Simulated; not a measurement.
# Hf2Cu: lattice vibrations and screening

Aim: for Hf2Cu, tighten the relaxation for response calculations, get the zone-centre modes and read the electric field gradients at the nuclei.

Computed with an electronic-structure code (DFT PBE, scalar-relativistic, plane waves, PAW, unless a step's input says otherwise).

2 further runs of the same task are left out: 2 set aside as unsound or not needed.

## (1) Starting point

It takes space group I4/mmm (No. 139, tetragonal). The conventional cell has a = 3.181 Å, b = 3.181 Å, c = 11.187 Å, α = 90.00°, β = 90.00°, γ = 90.00°. Hf (site symmetry 4mm) is surrounded by 4 Cu at 2.85 Å and 8 Hf at 3.07 to 3.18 Å. Around Cu (site symmetry 4/mmm) lie 8 Hf at 2.85 Å and 4 Cu at 3.18 Å.

As a file:

```cif
data_structure
_symmetry_space_group_name_H-M 'I4/mmm'
_symmetry_Int_Tables_number 139
_cell_length_a 3.1814
_cell_length_b 3.1814
_cell_length_c 11.1870
_cell_angle_alpha 90.000
_cell_angle_beta 90.000
_cell_angle_gamma 90.000
_cell_volume 113.23
loop_
_atom_site_label
_atom_site_type_symbol
_atom_site_symmetry_multiplicity
_atom_site_Wyckoff_symbol
_atom_site_fract_x
_atom_site_fract_y
_atom_site_fract_z
_atom_site_occupancy
Hf1 Hf 4 e 0.00000 0.00000 0.34359 1
Cu1 Cu 2 a 0.00000 0.00000 0.00000 1
```

This cell was relaxed beforehand with the same method: volume 18.87 Å³/atom, gap on the mesh none (metal).

## (2) Tight relaxation for the response runs, with the smearing for a metal

Response functions are second derivatives at a minimum, so forces and stress are first brought close to zero on the mesh and occupations that the response runs use.

The input, input.yaml:

```yaml
crystal:
  lattice:
    - [-1.5907099667, 1.5907099667, 5.5934810386]
    - [1.5907099667, -1.5907099667, 5.5934810386]
    - [1.5907099667, 1.5907099667, -5.5934810386]
  atoms:
    - { symbol: Hf, position: [0.3435928624, 0.3435928624, 0.0] }
    - { symbol: Hf, position: [0.6564071376, 0.6564071376, 0.0] }
    - { symbol: Cu, position: [0.0, 0.0, 0.0] }
basis:
  ecutwfc: 420
kpoints:
  mp_grid: { grid: [18, 18, 18] }
hamiltonian:
  xc: pbe
scf:
  occupations: { method: fermi_dirac, width: 0.15 }
output:
  forces: true
  stress: true
  eigenvalues: true
  write_density: true
  write_potential: true
  elf: true
  volumetric_format: npy
relax:
  adjacent_minimum: "off"
  f_tol: 0.001
  max_steps: 60
  cell: { stress_tol: 0.01 }
```

The run is started by

```bash
> dft run input.yaml --threads 1 --pin off --max-ram 2560MiB --backend cpu --events-out ev --progress --plain --runs-dir out
```

What it wrote:

```text
Warning: RAYON_NUM_THREADS=1 ignored (pool sized by the plan → 1); use --threads N
basis.fft_grid_basis auto: the FFT boxes are laid along the combinations [[1, -1, 0], [0, 1, 0], [1, 0, 1]] of the cell's own vectors, 4.499, 6.029 and 3.181 Å long. The dense box has 32×45×24 points. Along the cell's own vectors, as sized, it would have 45×45×45, 2.64 times as many. Of the 16 symmetry operations that the crystal satisfies within crystal.symmetry.tolerance (time reversal apart; of a slab, those that keep its plane) the dense box along the cell's own vectors carries 16, and the one as laid loses 14 of those. basis.fft_grid_basis: typed keeps the cell's own vectors: state it where this run's energies or levels are differenced outside the engine with another run's, or held beside a run that keeps those vectors. Those combinations have planes normal to reciprocal vector 3, as the cell's own vectors have. Each planar average written beside output.write_density, output.write_potential has a row for each plane of the box: 24. The volumetric files lie along those combinations, not along the cell's own vectors: a cube or XSF file states them, and fields.json those of NumPy files.
band count auto-derived: 44 (N_el = 71.0; filled up to band 36; 43 by the electrons, moments and atoms)
Engine: dft, x86_64-unknown-linux-gnu
Pseudopotentials: kind: paw
Pseudopotential: Hf, paw, valence charge 26, recommended cutoff 420 eV (normal), Hf.paw
Pseudopotential: Cu, paw, valence charge 19, recommended cutoff 420 eV (normal), Cu.paw
Functional definition: PBE
  parameter kappa = 0.804
  parameter beta = 0.06672455060314922
  exchange = pbe_x(kappa = kappa, mu = beta*pi^2/3)
  correlation = pbe_c(beta = beta)
Crystal: 3 atoms, lattice volume = 56.614 Å³
Basis set: ecut = 420 eV, 1111 PW (Γ), FFT grids on a1−a2, a2, a1+a3, exchange–correlation on 64×90×48 points (8 copies of the dense FFT grid, shifted against one another)
Bands: 44, of which v1, the nominal top of the filled ones, is band 36 counted from 1 (35 counted from 0)
Symmetry: 16 space group operations
Space group: I4/mmm (ITA 139), of the structure as read, at distance tolerance 3.8e-5 Å
k-points: 480 of 5832
Non-local potential: Hf, projectors of the file, l = 0: 3, l = 1: 2, l = 2: 2, l = 3: 3
Non-local potential: Cu, projectors of the file, l = 0: 3, l = 1: 2, l = 2: 3, l = 3: 1
PAW form: soft (Blöchl's): semilocal exchange-correlation on the pseudo side does not see the compensation charge
PAW one-centre angular grid: Hf, 590 points (default); XC on 64 Gauss nodes
PAW one-centre angular grid: Cu, 590 points (default); XC on 64 Gauss nodes
Initial density: superposition of atomic densities (neutral atoms: chi_scale 0, normalization atom), corrected by the library's trained network
Initial wavefunctions: pseudopotential atomic-orbital guess
Functional: x = pbe(κ = 0.804, μ = 0.2195149727645171), c = pbe(β = 0.06672455060314922)
SCF iter   1: F=—  HF=-38068.445192 eV  |F-HF|=—  |Δ(HF+E_count)|=         —  Δρ=5.04e-3  dr2=2.91e-2  ethr=1.77e-3  ⟨swp⟩=4.9  Hψ=64667  notcnv=0
preconditioner: auto → Kerker (q_TF=auto, 2.833 Å⁻¹)  [metal: Δε(μ)=0.013 eV  Ē_g=16.229 eV  σ=0.150 eV  W_gap=0.02  n_scr=24 (ndim 8)  ℏωp=37.9 eV  f_vac=0.000  D(μ)=1.70/eV (n_scr^D=12)]
SCF iter   2: F=—  HF=-38068.443549 eV  |F-HF|=—  |Δ(HF+E_count)|=   1.64e-3  Δρ=2.46e-3  dr2=1.07e-2  ethr=4.10e-5  ⟨swp⟩=1.3  Hψ=25197  notcnv=0
SCF iter   3: F=—  HF=-38068.442699 eV  |F-HF|=—  |Δ(HF+E_count)|=   8.50e-4  Δρ=2.17e-3  dr2=3.86e-3  ethr=1.51e-5  ⟨swp⟩=2.0  Hψ=25055  notcnv=0
SCF iter   4: F=—  HF=-38068.442109 eV  |F-HF|=—  |Δ(HF+E_count)|=   5.90e-4  Δρ=3.52e-4  dr2=8.72e-5  ethr=5.44e-6  ⟨swp⟩=2.6  Hψ=31099  notcnv=0
SCF iter   5: F=—  HF=-38068.442137 eV  |F-HF|=—  |Δ(HF+E_count)|=   2.84e-5  Δρ=2.57e-4  dr2=2.83e-5  ethr=1.23e-7  ⟨swp⟩=2.0  Hψ=37764  notcnv=0
SCF iter   6: F=—  HF=-38068.442104 eV  |F-HF|=—  |Δ(HF+E_count)|=   3.32e-5  Δρ=7.92e-5  dr2=3.11e-6  ethr=3.98e-8  ⟨swp⟩=2.1  Hψ=36390  notcnv=0
SCF iter   7: F=—  HF=-38068.442104 eV  |F-HF|=—  |Δ(HF+E_count)|=   2.79e-7  Δρ=3.28e-5  dr2=7.02e-7  ethr=4.38e-9  ⟨swp⟩=2.0  Hψ=36499  notcnv=0
SCF iter   8: F=-38068.442104 eV  HF=-38068.442104 eV  |F-HF|=1.75e-8  |Δ(HF+E_count)|=   4.68e-8  Δρ=8.40e-6  dr2=3.63e-8  ethr=1.41e-10  ⟨swp⟩=9.4  Hψ=159548  notcnv=0
SCF 1 converged in 8 iterations: F = -38068.442104 eV  dr2 = 3.63e-8
relax step   1: F+E_penalty+E_count = -38068.44210409 eV  Δ(F+E_penalty+E_count) = +0.000e0 eV  max|allowed force component| = 4.582e-2 eV/Å  Δτ_max = 0.0000 Å  P = +0.196 GPa  Ω = 56.614 Å³  (8 SCF iters, dr2 threshold 1.00e-7 eV, accepted)
Crystal: 3 atoms, lattice volume = 57.020 Å³
Initial density: handed on by an earlier stage of this run
Initial wavefunctions: those handed on with the density
iter 1 solved again at ethr=3.68e-5 eV; its pass at ethr=3.10e-3 eV (dr2=2.61e-2 eV) is discarded
SCF iter   1: F=—  HF=-38068.443118 eV  |F-HF|=—  |Δ(HF+E_count)|=         —  Δρ=4.37e-3  dr2=2.59e-2  ethr=3.68e-5  ⟨swp⟩=1.0  Hψ=66830  notcnv=0
preconditioner: auto → Kerker (q_TF=auto, 2.830 Å⁻¹)  [metal: Δε(μ)=0.006 eV  Ē_g=16.213 eV  σ=0.150 eV  W_gap=0.01  n_scr=24 (ndim 8)  ℏωp=37.8 eV  f_vac=0.000  D(μ)=1.83/eV (n_scr^D=12)]
SCF iter   2: F=—  HF=-38068.440930 eV  |F-HF|=—  |Δ(HF+E_count)|=   2.19e-3  Δρ=1.60e-3  dr2=8.30e-3  ethr=3.64e-5  ⟨swp⟩=1.0  Hψ=21120  notcnv=0
SCF iter   3: F=—  HF=-38068.439793 eV  |F-HF|=—  |Δ(HF+E_count)|=   1.14e-3  Δρ=1.42e-3  dr2=2.57e-3  ethr=1.17e-5  ⟨swp⟩=2.4  Hψ=28240  notcnv=0
SCF iter   4: F=—  HF=-38068.439372 eV  |F-HF|=—  |Δ(HF+E_count)|=   4.21e-4  Δρ=2.36e-4  dr2=7.22e-5  ethr=3.62e-6  ⟨swp⟩=2.3  Hψ=32714  notcnv=0
SCF iter   5: F=—  HF=-38068.439368 eV  |F-HF|=—  |Δ(HF+E_count)|=   3.39e-6  Δρ=2.42e-4  dr2=2.40e-5  ethr=1.02e-7  ⟨swp⟩=2.0  Hψ=32557  notcnv=0
SCF iter   6: F=—  HF=-38068.439359 eV  |F-HF|=—  |Δ(HF+E_count)|=   8.81e-6  Δρ=5.55e-5  dr2=1.68e-6  ethr=3.39e-8  ⟨swp⟩=2.0  Hψ=35184  notcnv=0
SCF iter   7: F=—  HF=-38068.439360 eV  |F-HF|=—  |Δ(HF+E_count)|=   9.72e-7  Δρ=1.40e-5  dr2=1.63e-7  ethr=2.36e-9  ⟨swp⟩=2.0  Hψ=37271  notcnv=0
SCF iter   8: F=-38068.439360 eV  HF=-38068.439360 eV  |F-HF|=2.13e-8  |Δ(HF+E_count)|=   6.97e-8  Δρ=5.04e-6  dr2=2.05e-8  ethr=2.30e-10  ⟨swp⟩=9.4  Hψ=150426  notcnv=0
SCF 2 converged in 8 iterations: F = -38068.439360 eV  dr2 = 2.05e-8
relax step   2: F+E_penalty+E_count = -38068.43936020 eV  Δ(F+E_penalty+E_count) = +2.744e-3 eV  max|allowed force component| = 1.795e-1 eV/Å  Δτ_max = 0.0143 Å  P = -0.784 GPa  Ω = 57.020 Å³  energy of the carried Pulay correction = -1.274e-4 eV  (8 SCF iters, dr2 threshold 1.63e-7 eV, rejected (line search))
Crystal: 3 atoms, lattice volume = 56.694 Å³
iter 1 solved again at ethr=2.34e-5 eV; its pass at ethr=3.10e-3 eV (dr2=1.66e-2 eV) is discarded
SCF iter   1: F=—  HF=-38068.444679 eV  |F-HF|=—  |Δ(HF+E_count)|=         —  Δρ=3.60e-3  dr2=1.65e-2  ethr=2.34e-5  ⟨swp⟩=1.0  Hψ=66614  notcnv=0
preconditioner: auto → Kerker (q_TF=auto, 2.833 Å⁻¹)  [metal: Δε(μ)=0.012 eV  Ē_g=16.214 eV  σ=0.150 eV  W_gap=0.02  n_scr=24 (ndim 8)  ℏωp=37.9 eV  f_vac=0.000  D(μ)=1.73/eV (n_scr^D=12)]
SCF iter   2: F=—  HF=-38068.443314 eV  |F-HF|=—  |Δ(HF+E_count)|=   1.37e-3  Δρ=1.32e-3  dr2=5.33e-3  ethr=2.33e-5  ⟨swp⟩=1.0  Hψ=21120  notcnv=0
SCF iter   3: F=—  HF=-38068.442577 eV  |F-HF|=—  |Δ(HF+E_count)|=   7.37e-4  Δρ=1.15e-3  dr2=1.63e-3  ethr=7.51e-6  ⟨swp⟩=2.2  Hψ=25768  notcnv=0
SCF iter   4: F=—  HF=-38068.442326 eV  |F-HF|=—  |Δ(HF+E_count)|=   2.51e-4  Δρ=1.82e-4  dr2=4.12e-5  ethr=2.29e-6  ⟨swp⟩=2.2  Hψ=32349  notcnv=0
SCF iter   5: F=—  HF=-38068.442329 eV  |F-HF|=—  |Δ(HF+E_count)|=   2.71e-6  Δρ=1.80e-4  dr2=1.34e-5  ethr=5.80e-8  ⟨swp⟩=2.0  Hψ=32569  notcnv=0
SCF iter   6: F=—  HF=-38068.442323 eV  |F-HF|=—  |Δ(HF+E_count)|=   5.95e-6  Δρ=4.28e-5  dr2=1.02e-6  ethr=1.88e-8  ⟨swp⟩=2.0  Hψ=35558  notcnv=0
SCF iter   7: F=—  HF=-38068.442323 eV  |F-HF|=—  |Δ(HF+E_count)|=   7.68e-7  Δρ=1.29e-5  dr2=1.11e-7  ethr=1.44e-9  ⟨swp⟩=2.0  Hψ=38181  notcnv=0
SCF iter   8: F=—  HF=-38068.442323 eV  |F-HF|=—  |Δ(HF+E_count)|=   3.37e-8  Δρ=3.98e-6  dr2=1.27e-8  ethr=1.56e-10  ⟨swp⟩=2.0  Hψ=31325  notcnv=0
SCF iter   9: F=—  HF=-38068.442323 eV  |F-HF|=—  |Δ(HF+E_count)|=   4.31e-9  Δρ=9.12e-7  dr2=5.53e-10  ethr=1.79e-11  ⟨swp⟩=2.0  Hψ=32517  notcnv=0
SCF iter  10: F=—  HF=-38068.442323 eV  |F-HF|=—  |Δ(HF+E_count)|=  1.82e-10  Δρ=1.90e-7  dr2=1.71e-11  ethr=1.00e-12  ⟨swp⟩=2.0  Hψ=34117  notcnv=0
SCF iter  11: F=—  HF=-38068.442323 eV  |F-HF|=—  |Δ(HF+E_count)|=  7.28e-12  Δρ=8.08e-8  dr2=2.76e-12  ethr=1.00e-12  ⟨swp⟩=1.0  Hψ=21120  notcnv=0
SCF iter  12: F=-38068.442323 eV  HF=-38068.442323 eV  |F-HF|=2.91e-11  |Δ(HF+E_count)|=  7.28e-12  Δρ=3.49e-8  dr2=6.25e-13  ethr=1.00e-12  ⟨swp⟩=5.8  Hψ=91757  notcnv=0
SCF 3 converged in 12 iterations: F = -38068.442323 eV  dr2 = 6.25e-13
relax step   3: F+E_penalty+E_count = -38068.44232334 eV  Δ(F+E_penalty+E_count) = -2.193e-4 eV  max|allowed force component| = 2.457e-3 eV/Å  Δτ_max = 0.0031 Å  P = -0.008 GPa  Ω = 56.694 Å³  energy of the carried Pulay correction = -2.501e-5 eV  (12 SCF iters, accepted)
[... 11 lines left out ...]
relax step   4: F+E_penalty+E_count = -38068.44233358 eV  Δ(F+E_penalty+E_count) = -1.023e-5 eV  max|allowed force component| = 2.147e-3 eV/Å  Δτ_max = 0.0001 Å  P = +0.044 GPa  Ω = 56.668 Å³  energy of the carried Pulay correction = -1.707e-5 eV  (6 SCF iters, dr2 threshold 5.56e-9 eV, accepted)
[... 10 lines left out ...]
relax step   5: F+E_penalty+E_count = -38068.44233077 eV  Δ(F+E_penalty+E_count) = +2.811e-6 eV  max|allowed force component| = 2.921e-5 eV/Å  Δτ_max = 0.0002 Å  P = +0.001 GPa  Ω = 56.689 Å³  energy of the carried Pulay correction = -2.364e-5 eV  (6 SCF iters, dr2 threshold 6.30e-9 eV, accepted)
Initial wavefunctions: pseudopotential atomic-orbital guess (no wavefunctions were taken with the density)
iter 1 solved again at ethr=4.03e-9 eV; its pass at ethr=3.10e-3 eV (dr2=2.86e-6 eV) is discarded
SCF iter   1: F=—  HF=-38068.442345 eV  |F-HF|=—  |Δ(HF+E_count)|=         —  Δρ=8.01e-5  dr2=7.66e-8  ethr=4.03e-9  ⟨swp⟩=4.4  Hψ=143690  notcnv=0
SCF iter   2: F=—  HF=-38068.442352 eV  |F-HF|=—  |Δ(HF+E_count)|=   7.31e-6  Δρ=4.08e-5  dr2=2.10e-8  ethr=1.08e-10  ⟨swp⟩=2.0  Hψ=27566  notcnv=0
SCF iter   3: F=—  HF=-38068.442355 eV  |F-HF|=—  |Δ(HF+E_count)|=   2.83e-6  Δρ=3.14e-6  dr2=9.66e-10  ethr=2.96e-11  ⟨swp⟩=2.0  Hψ=27860  notcnv=0
SCF iter   4: F=—  HF=-38068.442355 eV  |F-HF|=—  |Δ(HF+E_count)|=   1.27e-8  Δρ=5.06e-7  dr2=2.16e-10  ethr=1.36e-12  ⟨swp⟩=2.7  Hψ=39042  notcnv=0
SCF iter   5: F=—  HF=-38068.442355 eV  |F-HF|=—  |Δ(HF+E_count)|=  1.24e-10  Δρ=1.38e-7  dr2=1.16e-11  ethr=1.00e-12  ⟨swp⟩=1.0  Hψ=21141  notcnv=0
SCF iter   6: F=—  HF=-38068.442355 eV  |F-HF|=—  |Δ(HF+E_count)|=  7.28e-12  Δρ=3.58e-8  dr2=1.71e-12  ethr=1.00e-12  ⟨swp⟩=1.0  Hψ=21120  notcnv=0
SCF iter   7: F=-38068.442355 eV  HF=-38068.442355 eV  |F-HF|=1.46e-11  |Δ(HF+E_count)|=    0.00e0  Δρ=1.86e-8  dr2=2.12e-13  ethr=1.00e-12  ⟨swp⟩=6.7  Hψ=94929  notcnv=0
SCF 6 converged in 7 iterations: F = -38068.442355 eV  dr2 = 2.12e-13
relax step   6: F+E_penalty+E_count = -38068.44235505 eV  Δ(F+E_penalty+E_count) = -2.429e-5 eV  max|allowed force component| = 7.680e-5 eV/Å  Δτ_max = 0.0000 Å  P = +0.001 GPa  Ω = 56.689 Å³  stress off target by 2.82e-3 GPa  SCF on the basis re-selected at this cell (its energy is not comparable with the rows above)  (7 SCF iters)
basis re-selected at this cell: Δ(F+E_penalty+E_count) = -2.429e-5 eV, ΔP = -0.000 GPa vs the last step (what re-selecting the basis moved, of the pressure what is left beyond the Pulay correction that the steps carried, after the strain that the cell walked since its last selection, with what the two solves' SCF thresholds leave and, on support functions, any second-order correction that the steps lacked; it is no measure of the basis error at this ecutwfc). This SCF's stress stands 2.82e-3 GPa from its target on what of the cell is left free (relax.cell.stress_tol is 1.00e-2 GPa) and its largest allowed force component is 7.68e-5 eV/Å (relax.f_tol is 1.00e-3 eV/Å): within both
SCF converged after 7 iterations
Free energy (F): -38068.442355 eV
Harris-Foulkes:  -38068.442355 eV  (|F-HF|=1.46e-11)
Internal energy: -38068.304789 eV  (E = F + TS)
E sigma→0 (E₀):  -38068.373572 eV
Entropy (-TS):   -0.137566 eV (-45.855 meV/atom)
Fermi energy:    19.142002 eV
--- Per-component energies (eV) ---
  E_band       = -286.064113
  E_kinetic    = 1147.004999
  E_local      = -14211.514127  (includes V_loc(G=0)·N_el)
  E_nonlocal   = -2103.575840
  E_hartree    = 6565.480304
  E_xc         = -690.015169
  E_vxc        = -648.262794  (∫ρ·V_xc dr)
  E_paw        = -15514.560290  (= ΣΔE_a)
  E_vpaw       = 2399.322748  (= ΣTr[D̂ρ^β])
  E_aug_tail   = 0.000266  (compensation charges beyond the density's cutoff)
  E_ewald      = -13261.124933
  E_smearing   = -0.137566  (= −TS)
  E_closure    = 0.000000  (closes the sum)
  Σ components = -38068.442355   (vs F -38068.442355, Δ=0.00e0)
--- Forces (eV/Å), atoms counted from 1 ---
  atom   1  Hf    -0.00000000     0.00000000    -0.00007680
  atom   2  Hf     0.00000000     0.00000000     0.00007680
  atom   3  Cu     0.00000000     0.00000000     0.00000000
  max |Σ_I F_I| component: 1.39e-17 eV/Å
--- Stress (GPa, compression-positive) ---
        0.002815       0.000000      -0.000000
        0.000000       0.002815       0.000000
       -0.000000       0.000000      -0.001902
  P = ⅓ Tr σ = 0.0012 GPa (0.012 kbar)
--- Band table (eV; the first three rows and the last of 480) ---
  k-point 0: bands = ["-93.9056", "-51.2819", "-51.2819", "-51.2214", "-42.6976", "-42.6364", "-11.6271", "-11.2430", "-11.2430", "-11.0965", "-11.0447", "-11.0447", "7.3431", "7.3553", "7.3553", "7.3597", "7.3673", "7.3698", "7.3735", "7.3735", "7.3870", "7.3938", "7.3938", "7.4080", "7.4080", "7.4108", "11.3123", "15.2803", "15.3463", "15.4185", "16.0333", "16.0333", "16.1670", "17.5337", "18.1845", "19.8532", "21.5655", "21.5655", "21.8197", "22.4692", "22.4692", "22.8186", "23.4385", "24.7891"]
  k-point 1: bands = ["-93.9056", "-51.2820", "-51.2820", "-51.2214", "-42.6956", "-42.6362", "-11.6222", "-11.2634", "-11.2559", "-11.0838", "-11.0609", "-11.0540", "7.3445", "7.3542", "7.3558", "7.3598", "7.3689", "7.3696", "7.3733", "7.3734", "7.3879", "7.3927", "7.3935", "7.4066", "7.4069", "7.4107", "11.4406", "15.3188", "15.3650", "15.4915", "16.0099", "16.0859", "16.1477", "17.6210", "18.1278", "19.8572", "21.2888", "21.4067", "21.4972", "22.4609", "22.6081", "23.1591", "23.7320", "24.6669"]
  k-point 2: bands = ["-93.9056", "-51.2823", "-51.2823", "-51.2214", "-42.6898", "-42.6354", "-11.6089", "-11.3063", "-11.2929", "-11.1059", "-11.0807", "-11.0629", "7.3484", "7.3525", "7.3574", "7.3596", "7.3691", "7.3720", "7.3724", "7.3727", "7.3903", "7.3909", "7.3929", "7.4025", "7.4040", "7.4099", "11.8149", "15.4210", "15.4256", "15.6271", "15.9529", "16.0876", "16.3079", "17.8550", "17.9681", "19.8488", "20.8558", "20.9444", "21.3314", "22.2785", "22.4633", "23.5051", "24.5919", "24.5961"]
  k-point 479: bands = ["-93.9056", "-51.2819", "-51.2819", "-51.2214", "-42.6947", "-42.6394", "-11.5381", "-11.2491", "-11.2491", "-11.1926", "-11.0382", "-11.0382", "7.3387", "7.3566", "7.3566", "7.3610", "7.3621", "7.3736", "7.3736", "7.3783", "7.3880", "7.3880", "7.3921", "7.4082", "7.4129", "7.4129", "12.6697", "13.1779", "15.1486", "15.2206", "16.0350", "16.0350", "16.1710", "17.8816", "18.3070", "19.6753", "20.6686", "20.6686", "22.3895", "23.3882", "24.6447", "24.6447", "24.8324", "24.8965"]
--- Relaxed structure (5 steps of the walk, 4 accepted, 1 SCFs on fresh bases) ---
  F+E_penalty+E_count = -38068.44235505 eV   max|allowed force component| = 7.680e-5 eV/Å   (the final SCF, on the basis selected at the relaxed cell)
  cell:  # Å, volume = 56.6892 Å³
    - [-1.5930061084614757, 1.5930061084614757, 5.584769046534297]
    - [1.5930061084614757, -1.5930061084614757, 5.584769046534297]
    - [1.5930061084614757, 1.5930061084614757, -5.584769046534297]
  atoms:
    - { symbol: Hf, position: [0.3438673713196846, 0.3438673713196846, -4.789037942535314e-36] }
    - { symbol: Hf, position: [0.6561326286803154, 0.6561326286803154, -7.335690251163959e-36] }
    - { symbol: Cu, position: [1.372984968652217e-20, 1.3729849686522173e-20, 8.512988039903725e-36] }
```

Run time: 3.6 min. Hardware: 1 thread of Intel Xeon 6975P-C (Granite Rapids), shared host; peak memory 1.2 GiB.

Step by step:

```
step  energy from step 1 (eV/cell)  largest force component (eV/Å)  pressure (GPa)  volume (Å³)
   1                        0.0000                          0.0458            0.20        56.61
   2                        0.0027                          0.1795           -0.78        57.02
   3                       -0.0002                          0.0025           -0.01        56.69
   4                       -0.0002                          0.0021            0.04        56.67
   5                       -0.0002                          0.0000            0.00        56.69
   6                       -0.0003                          0.0001            0.00        56.69
```

Step 1 is the start. Step 6 repeats the geometry before it on a plane-wave basis chosen anew for that cell, so its energy need not be comparable with the rows above. Step 2 was tried and not accepted.

Lengths and angles in the start's conventional setting:

|  | before | after | change |
| --- | --- | --- | --- |
| a (Å) | 3.181 | 3.186 | +0.1 % |
| b (Å) | 3.181 | 3.186 | +0.1 % |
| c (Å) | 11.187 | 11.170 | -0.2 % |
| volume (Å³/atom) | 18.87 | 18.90 | +0.1 % |
| shortest distance (Å) | 2.850 | 2.849 | 0.0 % |
| space group (0.01 Å) | I4/mmm | I4/mmm | same |

The run keeps the 16 symmetry operations of the start, so it could not have lowered the symmetry.

The maps below are laid out on this run's own conventional cell (a, b, c = 3.186, 3.186, 11.170 Å).

Density in a lattice plane of the grid's cell (edges 3.19 and 11.17 Å, at 0.000 of the third edge), which holds Hf and Cu.

Values in e/Å³, 12 rows by 6 columns:
```
 0.61  0.34  0.19  0.16  0.19  0.34
 0.16  0.16  0.18  0.20  0.18  0.16
 0.50  0.31  0.24  0.24  0.24  0.32
32.45 10.10  0.54  0.20  0.54 10.11
 2.50  0.93  0.20  0.16  0.20  0.93
 0.13  0.14  0.16  0.14  0.16  0.14
 2.50  0.93  0.20  0.16  0.20  0.93
32.45 10.11  0.54  0.20  0.54 10.10
 0.50  0.32  0.24  0.24  0.24  0.31
 0.16  0.16  0.18  0.20  0.18  0.16
 0.61  0.34  0.19  0.16  0.19  0.34
69.88  8.20  0.32  0.16  0.32  8.20
```
Columns run along the first of these edges and rows up along the second, over one cell in 6 and 12 even steps from the bottom left corner. Atoms in the plane (fractional): Hf at (0.00, 0.34), Hf at (0.00, 0.66), Cu at (0.00, 0.00).

ELF in the same plane.

Ten even steps from '0' (0.12) to '9' (0.93):
```
211311
122122
542124
345554
004840
861516
881118
750105
002320
123332
002320
750105
881118
861516
004840
345554
542124
122122
211311
920202
```
Columns run along the first of these edges and rows up along the second, over one cell in 6 and 20 even steps from the bottom left corner. Atoms in the plane (fractional): Hf at (0.00, 0.34), Hf at (0.00, 0.66), Cu at (0.00, 0.00).

Both are smooth fields of the valence electrons: close to the nuclei they are not physical.

The highest ELF values outside the cores: 0.81 between the atoms, 1.9 Å from Hf.

(Continued in part 2 of 2.)
